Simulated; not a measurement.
**CaBi3 (Pm-3m): spin response to a magnetic field**

The task is the spin response to a magnetic field, for CaBi3 (Pm-3m).

Computed with the Python package of the program. Level of theory: DFT PBEsol, plane waves, PAW.

### 1 Starting point

It takes space group Pm-3m (No. 221, cubic). The conventional cell has a = 4.972 Å, b = 4.972 Å, c = 4.972 Å, α = 90.00°, β = 90.00°, γ = 90.00°. Ca (site symmetry m-3m) has 12 Bi at 3.52 Å as nearest neighbours. Bi (site symmetry 4/mmm) is surrounded by 4 Ca at 3.52 Å and 8 Bi at 3.52 Å.

The script holds or builds the structure itself.

### 2 The code

zeeman_cabi3.py reads:

```python
"""Response of the spins of CaBi3 to a Zeeman field."""

import dft as az
import numpy as np
import pandas as pd

cell = (
    az.Lattice.cubic(4.972059)
    .space_group(221)
    .atom("Ca", (0.5, 0.5, 0.5))
    .atom("Bi", (0.5, 0.0, 0.0))
)

calc = (
    cell.calculation()
    .basis(28 * az.Ry, xc_grid=3)
    .scf(tolerance=1e-09, algorithm="density_mixing")
    .functional("pbesol")
    .pseudopotentials("paw")
    .kpoints(length=17)
    .occupations("fermi_dirac")
    .spin("collinear")
)
# the field acts on the spins alone; such large fields lift the response over the noise
rows = []
for tesla in [0, 250, 500]:
    data = (calc.magnetic_field(tesla) if tesla else calc).run(threads=1).report
    rows.append((tesla, data["magnetization_mub"], data["free_energy_ev"], data["components"].get("e_zeeman", 0.0)))
print(pd.DataFrame(rows, columns=["B (T)", "moment muB", "F eV", "Zeeman term eV"]).round(4).to_string(index=False))
slope = np.polyfit([row[0] for row in rows], [row[1] for row in rows], 1)[0]
print(f"dM/dB = {1000 * slope:.4f} muB per 1000 T per cell")
```

### 3 Running it

Started as:

```
$ python zeeman_cabi3.py
```

Standard output:

```text
DeckWarning: basis.ecutwfc = 380.959407443832 eV is below the records' recommended 420 eV, and the density's cutoff is lower with it unless basis.ecutrho_ratio is high enough to keep the records' density cutoff: compare with a run at a higher cutoff
RunWarning: this spin-polarised run has no starting moment large enough to seed its density, so its SCF can try parallel moments of its own, which can die out, and starts no order whose moments cancel. Behind that start scf.lower_state_search: light tries no [...]
 B (T)  moment muB        F eV  Zeeman term eV
     0      0.0000 -38521.4278          0.0000
   250      0.0486 -38521.4282         -0.0007
   500      0.0961 -38521.4292         -0.0028
dM/dB = 0.1923 muB per 1000 T per cell
```

(Warnings from the package without file and line, shortened.)

It took 8.8 s on 1 thread of Arm Neoverse V1, shared host; peak memory 0.46 GiB.

Lines on the test bed's own set-up are left out of the output.

### 4 What each run gave

From the records of these 3 runs:

```csv
run,field (T),energy from run 3 (meV/atom),moment (μB/cell),SCF cycles,CPU time (s)
1,0.0,0.35,0.00,12,1.7
2,250.0,0.26,0.05,15,3
3,500.0,0.00,0.10,15,2.8
```

Energies are free energies F = E - TS of the smeared occupations. 

### 5 Summary of results

```
       quantity                          value
          dM/dB  0.1923 μB per 1000 T per cell
  runs compared                              3
range of energy                  0.35 meV/atom
```

What this shows: All 3 runs converged (12 to 15 cycles). The cutoff lies under the one recommended for these potentials. The mesh is modest for a metal, so energies can be off by several to tens of meV an atom and pressures by half a GPa or more; differences at equal mesh fare better. Spin-orbit coupling, which matters for elements this heavy, is left out. This cell is a computed structure, which may not be the phase found in nature. Orbital magnetism is left out. The response of a metal hangs strongly on mesh and smearing, and a straight-line fit holds only where the moment is linear in the field.
